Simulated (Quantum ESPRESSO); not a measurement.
## SrMg under changes of volume

One of the cells (39.848 Å³/atom); the others are scaled copies at fixed shape and fractional positions:

```
Sr Mg
1.0
     4.07018    0.00000    0.00000
    -2.03509    3.52488    0.00000
     0.00000    0.00000   11.10990
Sr Mg
2 2
Direct
  0.33333 0.66667 0.83863
  0.66667 0.33333 0.16137
  0.66667 0.33333 0.59150
  0.33333 0.66667 0.40850
```

The cell comes from a database or a generator and needn't be the stable form of this composition.

| Quantity | Value |
| --- | --- |
| Program | Quantum ESPRESSO 7.5 |
| Functional | PBE |
| Potentials or basis | SSSP 1.3 efficiency PBE |
| Cutoff | 748 eV |
| Density cutoff | 5987 eV |
| k mesh | 8 × 8 × 3 |
| Occupations | fermi-dirac, width 0.05 eV |
| Spin | no spin polarisation |

```tsv
volume (Å³/atom)	energy over the lowest point (meV/atom)	pressure (GPa)	largest force (eV/Å)
37.457	9.68	1.2	0.086
38.254	4.57	0.8	0.067
39.051	1.40	0.5	0.059
39.848	0.00	0.1	0.053
40.645	?	?	?
41.442	1.94	-0.5	0.043
42.239	5.00	-0.7	0.039
```

Q: What does the run at 40.645 Å³/atom give?

A: Energy over the lowest point 0.23 meV/atom; pressure -0.2 GPa; largest force 0.048 eV/Å.

Worked out: A Birch-Murnaghan fit of order 3 (a polynomial in V^(-2/3)) to the other rows has its minimum at 40.13 Å³/atom with B0 = V·E''(V) = 15.9 GPa and B' = 3.5 at fixed shape and positions, which overstates the stiffness. It gives 0.23 meV/atom at 40.645 Å³/atom, against the run's 0.23, and -dE/dV = -0.2 GPa, against -0.2.

Energies are extrapolated to zero smearing.

Timing: 7 timed runs behind this (PBE single point; inputs of 4 atoms) needed 66 to 78 s of wall time each (median 72 s), on one thread of Intel Xeon Platinum 8488C (Sapphire Rapids). Launch command: `OMP_NUM_THREADS=1 pw.x -in pw.in > pw.out`. The hosts were shared with other jobs, which can slow a run.
